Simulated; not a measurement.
**AlGaH (quartet): correlated methods under varied settings**

Aim: run AlGaH (quartet) at one geometry under a spread of methods and options, and see what each costs and gives.

Computed with an electronic-structure code, Gaussian basis. Level: the settings change from run to run.

14 further runs of the same task are left out: 9 that didn't finish, 5 set aside as unsound or not needed.

## (1) What is computed

The geometry is a PBE0/def2-TZVP stationary point (not a proven minimum). No spin-orbit coupling is included. The filled d shell of Ga may be among the frozen orbitals whatever the setting's name suggests; the logs give the count.

3 atoms, charge 0, spin multiplicity 4.

Atoms are counted from 1 here; the program's logs count them from 0.

Bond lengths: Al1–Ga2 2.308 Å, Ga2–H3 1.559 Å. Angles: Al1–Ga2–H3 180.0°.

## (2) NEVPT2(7,6)/6-31G

Input file in.yaml:

```yaml
crystal:
  periodic: [false, false, false]
  atoms:
    - {symbol: Al, position_ang: [0.000000, 0.000000, 2.058500]}
    - {symbol: Ga, position_ang: [0.000000, 0.000000, -0.249900]}
    - {symbol: H, position_ang: [0.000000, 0.000000, -1.808600]}
basis:
  gaussian: {orbitals: 6-31G, point_charges: [{charge: 1.00, position_ang: [3.102, 0.646, 0.220]}]}
magnetization: {spin_polarized: false, initial_magnetization: 3}
correlation: {method: sc_nevpt2, electrons: outside_noble_gas, active_space: {window: {electrons: 7, orbitals: 6}, states: [{multiplicity: 4, weights: [1, 1, 0.5, 0.5]}]}}
output: {forces: true}
```

Command:

```console
> dft run in.yaml --threads 1 --pin off --events-out ev --progress --plain --max-ram 2393MiB
```

The program printed, shortened:

```text
Functional definition: HF
  name "HF"
  cite "Fock, Z. Phys. 61, 126 (1930) doi:10.1007/BF01340294"
  parent pbe
[...]
729 factors; integrals over basis functions are off by at most 2.3e-7 eV
[...]
mean field -58921.99011192 eV, -2165.3431978538 hartree, gradient 1.9e-6 eV, S^2 3.750000; 4 other end points of the search recorded, 0 dependent functions left out
reference -58921.99011192 eV, -2165.3431978538 hartree; 24, 21 occupied and 20, 23 virtual orbitals, 729 factors
state -58922.12915897 eV, -2165.3483077384 hartree
state -58920.57677423 eV, -2165.2912586516 hartree
state -58919.28169621 eV, -2165.2436654122 hartree
state -58918.71330809 eV, -2165.2227775342 hartree
state -58922.12915897 eV, -2165.3483077384 hartree; corrected -58923.28565639 eV, -2165.3908082349 hartree
state -58920.57677423 eV, -2165.2912586516 hartree; corrected -58921.43368279 eV, -2165.3227494602 hartree
state -58919.28169621 eV, -2165.2436654122 hartree; corrected -58920.28694507 eV, -2165.2806076264 hartree
state -58918.71330809 eV, -2165.2227775342 hartree; corrected -58919.74270515 eV, -2165.2606071782 hartree
[...]
Total energy: -58921.57805476 eV, -2165.3280550325 hartree
Atom 0 at     0.000000     0.000000     2.058500 Å, force    -0.468506    -0.097568     2.429316 eV/Å
Atom 1 at     0.000000     0.000000    -0.249900 Å, force     1.312596     0.273352    -2.014622 eV/Å
Atom 2 at     0.000000     0.000000    -1.808600 Å, force    -0.298003    -0.062060    -0.133067 eV/Å
Dipole moment:    -0.738169    -0.153726     0.448020 e Å
```

It took 3.4 s on 1 thread of Arm Neoverse V2, shared host.

From the report: 90 determinants; active occupations (of the averaged states) 2.00, 1.92, 0.93, 0.86, 0.67, 0.62.

## (3) CCSD(T) on ROHF/6-31G*

Input file in.yaml:

```yaml
crystal:
  periodic: [false, false, false]
  atoms:
    - {symbol: Al, position_ang: [0.000000, 0.000000, 2.058500]}
    - {symbol: Ga, position_ang: [0.000000, 0.000000, -0.249900]}
    - {symbol: H, position_ang: [0.000000, 0.000000, -1.808600]}
basis:
  gaussian: {orbitals: "6-31G*"}
magnetization: {spin_polarized: false, initial_magnetization: 3}
correlation: {method: ccsd_t, electrons: valence}
```

The command is unchanged.

The program printed, shortened:

```text
Functional definition: HF
  name "HF"
  cite "Fock, Z. Phys. 61, 126 (1930) doi:10.1007/BF01340294"
  parent pbe
[...]
508 factors; integrals over basis functions are off by at most 6.9e-4 eV
[...]
mean field -58923.01202537 eV, -2165.3807524803 hartree, gradient 1.9e-6 eV, S^2 3.750000; 6 other end points of the search recorded, 0 dependent functions left out
[...]
determinant -58923.01202537 eV, -2165.3807524803 hartree, with singles and doubles -58930.39359218 eV, -2165.6520200572 hartree
determinant -58920.91995551 eV, -2165.3038703311 hartree, with singles and doubles -58928.03528240 eV, -2165.5653537713 hartree
determinant -58920.04481665 eV, -2165.2717095710 hartree, with singles and doubles -58927.69137070 eV, -2165.5527152495 hartree
14 core orbitals not correlated: weight in the atoms' cores, before any rotation towards them, 1.000 or more for the frozen orbitals, at most 0.000 for the correlated occupied ones
reference -58923.01202537 eV, -2165.3807524803 hartree; 10, 7 occupied and 32, 35 virtual orbitals, 508 factors
second order -7.28808202 eV of doubles, -0.02663162 eV of singles
cycle   1  -7.37984823 eV  change    1.7e-3 eV  update   1.9e-3
[...]
cycle   7  -7.38136338 eV  change   -2.2e-6 eV  update   9.0e-6
perturbative correction -0.23341210 eV, -0.0085777365 hartree
Total energy: -58930.62680085 eV, -2165.6605903178 hartree
```

Wall time 4.5 s (1 thread of Arm Neoverse V2, shared host).

From the report: correlation -7.6148 eV; T1 0.029; largest double amplitude 0.08.

## (4) CCSDT(Q)/B/6-31G

Input file in.yaml:

```yaml
crystal:
  periodic: [false, false, false]
  atoms:
    - {symbol: Al, position_ang: [0.000000, 0.000000, 2.058500]}
    - {symbol: Ga, position_ang: [0.000000, 0.000000, -0.249900]}
    - {symbol: H, position_ang: [0.000000, 0.000000, -1.808600]}
basis:
  gaussian: {orbitals: 6-31G}
magnetization: {spin_polarized: true, initial_magnetization: 3}
hamiltonian: {xc: {name: PBE0}}
correlation: {method: ccsdt_q_b, electrons: outside_noble_gas}
```

Launched as before.

The program printed, shortened:

```text
Functional definition: PBE0
  name "PBE0"
  cite "Adamo & Barone, J. Chem. Phys. 110, 6158 (1999) doi:10.1063/1.478522"
  cite "Perdew, Burke & Ernzerhof, Phys. Rev. Lett. 77, 3865 (1996) doi:10.1103/PhysRevLett.77.3865"
  parent pbe
[...]
729 factors; integrals over basis functions are off by at most 2.3e-7 eV
[...]
mean field -58968.55036562 eV, -2167.0542556176 hartree, gradient 2.9e-6 eV, S^2 3.752188; 0 other end points of the search recorded, 0 dependent functions left out
19 core orbitals not correlated: weight in the atoms' cores, before any rotation towards them, 0.989 or more for the frozen orbitals, at most 0.002 for the correlated occupied ones
reference -58921.17286699 eV, -2165.3131646563 hartree; 5, 2 occupied and 20, 23 virtual orbitals, 729 factors
second order -1.46023969 eV of doubles, -0.14417295 eV of singles
cycle   1  -1.90311217 eV  change   -3.0e-1 eV  update   6.4e-2
[...]
cycle  16  -2.12765048 eV  change    2.5e-7 eV  update   1.8e-7
perturbative correction -0.00493076 eV, -0.0001812022 hartree
Total energy: -58923.30544823 eV, -2165.3915355717 hartree
```

Wall time 4.1 s (1 thread of Arm Neoverse V2, shared host).

From the report: ⟨S²⟩ of the determinant 3.752 (pure quartet: 3.75); correlation -2.1326 eV; T1 0.021; largest double amplitude 0.09. The orbitals are Kohn-Sham ones, so correlation energy and T1 don't compare with those on Hartree-Fock orbitals.

## (5) CASSCF(7,5)/STO-3G

Input file in.yaml:

```yaml
crystal:
  periodic: [false, false, false]
  atoms:
    - {symbol: Al, position_ang: [0.000000, 0.000000, 2.058500]}
    - {symbol: Ga, position_ang: [0.000000, 0.000000, -0.249900]}
    - {symbol: H, position_ang: [0.000000, 0.000000, -1.808600]}
basis:
  gaussian: {orbitals: STO-3G}
magnetization: {spin_polarized: false, initial_magnetization: 3}
correlation: {active_space: {window: {electrons: 7, orbitals: 5}, states: [{multiplicity: 4, weights: [1, 1]}]}}
scf: {lower_state_search: full}
```

The command is unchanged.

The program printed, shortened:

```text
Functional definition: HF
  name "HF"
  cite "Fock, Z. Phys. 61, 126 (1930) doi:10.1007/BF01340294"
  parent pbe
[...]
378 factors; integrals over basis functions are off by at most 4.0e-8 eV
[...]
mean field -58247.32254468 eV, -2140.5496220638 hartree, gradient 1.2e-6 eV, S^2 3.750000; 19 other end points of the search recorded, 0 dependent functions left out
reference -58247.32254468 eV, -2140.5496220638 hartree; 24, 21 occupied and 4, 7 virtual orbitals, 378 factors
state -58247.32349694 eV, -2140.5496570587 hartree
state -58247.32349549 eV, -2140.5496570055 hartree
Total energy: -58247.32349622 eV, -2140.5496570321 hartree
```

It took 4.8 s on 1 thread of Arm Neoverse V2, shared host.

From the report: 10 determinants; active occupations (of the averaged states) 2.00, 1.50, 1.50, 1.00, 1.00.

## (6) NEVPT2(3,9)/6-31G

Input file in.yaml:

```yaml
crystal:
  periodic: [false, false, false]
  atoms:
    - {symbol: Al, position_ang: [0.000000, 0.000000, 2.058500]}
    - {symbol: Ga, position_ang: [0.000000, 0.000000, -0.249900]}
    - {symbol: H, position_ang: [0.000000, 0.000000, -1.808600]}
basis:
  gaussian: {orbitals: 6-31G}
magnetization: {spin_polarized: false, initial_magnetization: 3}
correlation: {method: sc_nevpt2, electrons: outside_noble_gas, active_space: {window: {electrons: 3, orbitals: 9}, states: [{multiplicity: 4, weights: [1, 1, 0.5]}], root: 2}}
```

Same command.

The program printed, shortened:

```text
Functional definition: HF
  name "HF"
  cite "Fock, Z. Phys. 61, 126 (1930) doi:10.1007/BF01340294"
  parent pbe
[...]
729 factors; integrals over basis functions are off by at most 2.3e-7 eV
[...]
mean field -58921.47801257 eV, -2165.3243785499 hartree, gradient 3.7e-6 eV, S^2 3.750000; 2 other end points of the search recorded, 0 dependent functions left out
reference -58921.47801257 eV, -2165.3243785499 hartree; 24, 21 occupied and 20, 23 virtual orbitals, 729 factors
state -58921.77407718 eV, -2165.3352587233 hartree
state -58919.44073532 eV, -2165.2495099917 hartree
state -58919.44073532 eV, -2165.2495099917 hartree
state -58921.77407718 eV, -2165.3352587233 hartree; corrected -58922.88481835 eV, -2165.3760777087 hartree
state -58919.44073532 eV, -2165.2495099917 hartree; corrected -58920.42787055 eV, -2165.2857865422 hartree
state -58919.44073532 eV, -2165.2495099917 hartree; corrected -58920.42787055 eV, -2165.2857865422 hartree
an earlier search ended where averaged states of different weights were degenerate, so these states were given the mean of their weights and the orbitals were optimised with it
Total energy: -58920.42787055 eV, -2165.2857865422 hartree
```

It took 9.5 s on 1 thread of Arm Neoverse V2, shared host.

From the report: 27 determinants; active occupations (of the averaged states) 1.00, 0.69, 0.69, 0.31, 0.31, 0.00, 0.00, 0.00, 0.00.

## (7) All runs side by side

Where basis and cores are those of an earlier FCI/6-31G run (-58923.4213 eV), and the state is the same kind, the miss against it is given.

```tsv
level	correlated	functions	energy (eV)	from FCI (meV)	time
NEVPT2(7,6)/6-31G (mean of several states, beside a point charge)	outside noble gas	44	-58921.5781		3.4 s
CCSD(T) on ROHF/6-31G*	valence	56	-58930.6268		4.5 s
CCSDT(Q)/B/6-31G (on PBE0 orbitals)	outside noble gas	44	-58923.3054	115.8	4.1 s
CASSCF(7,5)/STO-3G (mean of several states)		28	-58247.3235		4.8 s
NEVPT2(3,9)/6-31G (excited root 2 of an average)	outside noble gas	44	-58920.4279		9.5 s
```

## (8) Outcome

| quantity | value |
| --- | --- |
| runs | 5 |
| quickest | NEVPT2(7,6)/6-31G (mean of several states, beside a point charge), 3.4 s |
| slowest | NEVPT2(3,9)/6-31G (excited root 2 of an average), 9.5 s |

In words: Total energies in different bases, with other cores or another treatment of relativity can't be set against each other. NEVPT2(3,9)/6-31G (excited root 2 of an average) took 3 times as long as NEVPT2(7,6)/6-31G (mean of several states, beside a point charge); the jobs differ in more than the method. Cores frozen from Kohn-Sham orbitals shift the total energy.
